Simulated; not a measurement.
**BrHNSi− (SMILES [N-]=[SiH]Br): functionals against CCSD(T) at one geometry**

How do the functionals fare away from a minimum? The structure is a structure displaced at random from a GFN2-xTB minimum.

Computed with an electronic-structure code, Gaussian basis. Level: single points in def2-TZVPPD.

Cores are frozen in the correlated methods. Filled d shells of the heavier atoms are correlated.

## 1. The system as given

4 atoms, charge -1, spin multiplicity 1.

Atoms are counted from 1 here; the program's logs count them from 0.

Bond lengths: N1–Si2 1.555 Å, Si2–H4 1.449 Å. Angles: N1–Si2–H4 153.0°.

As a file:

```xyz
4
charge -1, multiplicity 1
N     0.1400    1.2410   -1.3654
Si   -0.2254    0.3890   -0.1164
Br    1.1479   -1.7665    0.4655
H    -1.0170    0.0998    1.0622
```

## 2. CCSD(T)/def2-TZVPPD

run/in.yaml reads:

```yaml
crystal:
  periodic: [false, false, false]
  atoms:
    - {symbol: N, position_ang: [0.140000, 1.241000, -1.365400]}
    - {symbol: Si, position_ang: [-0.225400, 0.389000, -0.116400]}
    - {symbol: Br, position_ang: [1.147900, -1.766500, 0.465500]}
    - {symbol: H, position_ang: [-1.017000, 0.099800, 1.062200]}
basis:
  gaussian: {orbitals: "def2-TZVPPD.json"}
total_charge: -1
correlation: {method: ccsd_t}
output: {forces: true}
```

The basis file named in the input lies beside it (Basis Set Exchange, JSON).

The command line of these runs was not kept.

What it wrote:

```text
Functional definition: HF
  name "HF"
  cite "Fock, Z. Phys. 61, 126 (1930) doi:10.1007/BF01340294"
  parent pbe
  exchange = exact_x
  correlation = 0
967 factors; integrals over basis functions are off by at most 6.7e-4 eV
mean field evaluation 1: about -79354.9632 eV, gradient 3.6e1 eV
mean field evaluation 2: about -79355.0897 eV, gradient 3.7e1 eV
mean field evaluation 4: about -79358.6360 eV, gradient 4.3e0 eV
mean field evaluation 8: about -79358.7525 eV, gradient 7.5e-1 eV
mean field evaluation 16: about -79358.7661 eV, gradient 2.6e-6 eV
mean field -79358.76608895 eV, -2916.3808624651 hartree, gradient 3.0e-6 eV, S^2 0.000000; 0 other end points of the search recorded, 0 dependent functions left out; unrestricted orbitals would lower it
15 core orbitals not correlated: weight in the atoms' cores, before any rotation towards them, 1.000 or more for the frozen orbitals, at most 0.000 for the correlated occupied ones
reference -79358.76608895 eV, -2916.3808624651 hartree; 14, 14 occupied and 130, 130 virtual orbitals, 967 factors
second order -17.18300374 eV of doubles, -0.00000000 eV of singles
cycle   1  -16.48961653 eV  change    6.9e-1 eV  update   1.5e-1
cycle   2  -17.07554174 eV  change   -5.9e-1 eV  update   6.4e-2
cycle   3  -17.25373747 eV  change   -1.8e-1 eV  update   3.0e-2
cycle   4  -17.24745830 eV  change    6.3e-3 eV  update   1.1e-2
cycle   5  -17.24289690 eV  change    4.6e-3 eV  update   4.8e-3
cycle   6  -17.24598542 eV  change   -3.1e-3 eV  update   2.0e-3
cycle   7  -17.24608019 eV  change   -9.5e-5 eV  update   1.1e-3
cycle   8  -17.24563195 eV  change    4.5e-4 eV  update   4.7e-4
cycle   9  -17.24571485 eV  change   -8.3e-5 eV  update   2.0e-4
cycle  10  -17.24577859 eV  change   -6.4e-5 eV  update   9.1e-5
cycle  11  -17.24560556 eV  change    1.7e-4 eV  update   4.6e-5
cycle  12  -17.24563982 eV  change   -3.4e-5 eV  update   2.5e-5
cycle  13  -17.24562739 eV  change    1.2e-5 eV  update   1.6e-5
cycle  14  -17.24563695 eV  change   -9.6e-6 eV  update   7.0e-6
cycle  15  -17.24564034 eV  change   -3.4e-6 eV  update   2.9e-6
perturbative correction -0.92725279 eV, -0.0340759114 hartree
the calculation of the forces begins
working
mean field evaluation 32: about -79358.7661 eV, gradient 3.0e-6 eV
Total energy: -79376.93898207 eV, -2917.0487039695 hartree
Atom 0 at     0.140000     1.241000    -1.365400 Å, force     0.085343     1.332493    -1.409176 eV/Å
Atom 1 at    -0.225400     0.389000    -0.116400 Å, force     0.963005    -2.105013     0.993070 eV/Å
Atom 2 at     1.147900    -1.766500     0.465500 Å, force    -0.404520     0.579927    -0.118480 eV/Å
Atom 3 at    -1.017000     0.099800     1.062200 Å, force    -0.643828     0.192593     0.534586 eV/Å
Dipole moment:    -0.063379    -0.727180     0.787828 e Å
```

Wall time 2 min (4 threads, shared host); peak memory 2 GiB.

## 3. PBE0-D4/def2-TZVPPD

run/in.yaml: that of step 2 with these lines changed.

```diff
@@ -10,3 +10,3 @@
 total_charge: -1
-correlation: {method: ccsd_t}
-output: {forces: true}
+hamiltonian: {xc: pbe0, dispersion: d4}
+output: {forces: true, orbitals: {seedname: orbitals}}
```

The log in run was not kept; the run's report gives a total energy of -79418.099216 eV.

It took 1.9 s on 4 threads, shared host; peak memory 0.36 GiB.

## 4. wB97M-V/def2-TZVPPD

run/in.yaml: that of step 3 with these lines changed.

```diff
@@ -10,3 +10,3 @@
 total_charge: -1
-hamiltonian: {xc: pbe0, dispersion: d4}
-output: {forces: true, orbitals: {seedname: orbitals}}
+hamiltonian: {xc: {name: wB97M-V}}
+output: {forces: true}
```

What it wrote:

```text
Functional definition: wB97M-V
  name "wB97M-V"
  cite "Mardirossian & Head-Gordon, J. Chem. Phys. 144, 214110 (2016) doi:10.1063/1.4952647"
  cite "Becke, J. Chem. Phys. 107, 8554 (1997) doi:10.1063/1.475007"
  cite "Vydrov & Van Voorhis, J. Chem. Phys. 133, 244103 (2010) doi:10.1063/1.3521275"
  # Of w^i u^j: cxij and so on, Table III.
  parameter omega = 0.3/bohr
  parameter cx = 0.15
  parameter cx01 = 1.007
  parameter cx10 = 0.259
  parameter css00 = 0.443
  parameter css04 = -1.437
  parameter css10 = -4.535
  parameter css20 = -3.390
  parameter css43 = 4.278
  parameter cos00 = 1.000
  parameter cos10 = 1.358
  parameter cos20 = 2.924
  parameter cos21 = -8.812
  parameter cos60 = -1.390
  parameter cos61 = 9.142
  parameter b = 6.0
  parameter c = 0.01
  gx(w, u) = 1 - cx + cx01*u + cx10*w
  gss(w, u) = css00 + css04*u^4 + css10*w + css20*w^2 + css43*w^4*u^3
  gos(w, u) = cos00 + cos10*w + (cos20 + cos21*u)*w^2 + (cos60 + cos61*u)*w^6
  exchange = spin_sum(e_x_unif_sr(omega)*gx(b97_w, b97_u_x)) + cx*exact_x_sr(omega) + exact_x_lr(omega)
  correlation = spin_sum(e_c_pw_mod_same_spin*gss(b97_w, b97_u_same))
      + integral(e_c_pw_mod_opposite_spin*gos(b97_w_opposite, b97_u_opposite)) + vv10(b, c)
997 factors; their error is unknown
211 factors; integrals over basis functions are off by at most 5.6e-5 eV
mean field evaluation 1: about -79420.4522 eV, gradient 4.9e1 eV
mean field evaluation 2: about -79398.5772 eV, gradient 1.0e2 eV
mean field evaluation 4: about -79426.1194 eV, gradient 2.4e0 eV
mean field evaluation 8: about -79426.1424 eV, gradient 9.9e-2 eV
mean field evaluation 16: about -79426.3418 eV, gradient 8.4e-4 eV
mean field -79426.34178594 eV, -2918.8642235253 hartree, gradient 6.4e-5 eV, S^2 0.000000; 0 other end points of the search recorded, 0 dependent functions left out
the calculation of the forces begins
reference -79426.34184670 eV, -2918.8642257581 hartree; 29, 29 occupied and 130, 130 virtual orbitals, 997 factors
Total energy: -79426.34184670 eV, -2918.8642257581 hartree
Atom 0 at     0.140000     1.241000    -1.365400 Å, force    -0.257950     0.560375    -0.264148 eV/Å
Atom 1 at    -0.225400     0.389000    -0.116400 Å, force     1.260938    -1.424350    -0.009769 eV/Å
Atom 2 at     1.147900    -1.766500     0.465500 Å, force    -0.444657     0.637127    -0.129920 eV/Å
Atom 3 at    -1.017000     0.099800     1.062200 Å, force    -0.558331     0.226848     0.403837 eV/Å
Dipole moment:    -0.087632    -0.781040     0.867952 e Å
```

Run time: 6 s. Hardware: 4 threads, shared host; peak memory 0.46 GiB.

## 5. r2SCAN-D4/def2-TZVPPD

run/in.yaml: that of step 4 with these lines changed.

```diff
@@ -10,3 +10,3 @@
 total_charge: -1
-hamiltonian: {xc: {name: wB97M-V}}
+hamiltonian: {xc: r2scan, dispersion: d4}
 output: {forces: true}
```

The log in run was not kept; the run's report gives a total energy of -79429.448137 eV.

Run time: 2.8 s. Hardware: 4 threads, shared host; peak memory 0.21 GiB.

## 6. PBE-D4/def2-TZVPPD

run/in.yaml: that of step 5 with these lines changed.

```diff
@@ -10,3 +10,3 @@
 total_charge: -1
-hamiltonian: {xc: r2scan, dispersion: d4}
+hamiltonian: {xc: pbe, dispersion: d4}
 output: {forces: true}
```

The log in run was not kept; the run's report gives a total energy of -79415.383012 eV.

It took 1.1 s on 4 threads, shared host; peak memory 0.19 GiB.

## 7. BHLYP-D4/def2-TZVPPD

run/in.yaml: that of step 6 with these lines changed.

```diff
@@ -10,3 +10,3 @@
 total_charge: -1
-hamiltonian: {xc: pbe, dispersion: d4}
+hamiltonian: {xc: {name: BHLYP}, dispersion: d4}
 output: {forces: true}
```

The log in run was not kept; the run's report gives a total energy of -79429.966566 eV.

Run time: 2.1 s. Hardware: 4 threads, shared host; peak memory 0.36 GiB.

## 8. revPBE-D4/def2-TZVPPD

run/in.yaml: that of step 7 with these lines changed.

```diff
@@ -10,3 +10,3 @@
 total_charge: -1
-hamiltonian: {xc: {name: BHLYP}, dispersion: d4}
+hamiltonian: {xc: {name: revPBE}, dispersion: d4}
 output: {forces: true}
```

The log in run was not kept; the run's report gives a total energy of -79423.751655 eV.

It took 1.1 s on 4 threads, shared host; peak memory 0.19 GiB.

## 9. The levels compared

```csv
method,RMS force component (eV/Å),RMS error against CCSD(T) (eV/Å),angle to CCSD(T) forces (°)
CCSD(T),0.973,reference,reference
PBE0-D4,0.750,0.445,26.0
wB97M-V,0.659,0.549,32.6
r2SCAN-D4,0.799,0.304,16.2
PBE-D4,0.932,0.159,9.3
BHLYP-D4,0.633,0.772,52.4
revPBE-D4,0.974,0.140,8.2
```

Cost and force error (times from a shared host):

```csv
method,time,RMS force error (eV/Å)
CCSD(T),2 min,0
PBE0-D4,1.9 s,0.445
wB97M-V,6 s,0.549
r2SCAN-D4,2.8 s,0.304
PBE-D4,1.1 s,0.159
BHLYP-D4,2.1 s,0.772
revPBE-D4,1.1 s,0.140
```

## 10. Outcome

| quantity | value |
| --- | --- |
| RMS force component | 0.633 to 0.974 eV/Å over the methods |
| RMS force error | PBE0-D4 0.445, wB97M-V 0.549, r2SCAN-D4 0.304, PBE-D4 0.159, BHLYP-D4 0.772, revPBE-D4 0.140 eV/Å |
| HOMO and LUMO, PBE0-D4 | -1.59 and 3.24 eV |
| T1 diagnostic | 0.019 |

The forces of revPBE-D4 come nearest to CCSD(T), those of BHLYP-D4 are farthest. Frozen-core CCSD(T) forces in triple zeta carry basis errors of their own, and this is one geometry, so small gaps rank nothing. The restricted Hartree–Fock reference is unstable towards an unrestricted one at one or more of these structures.
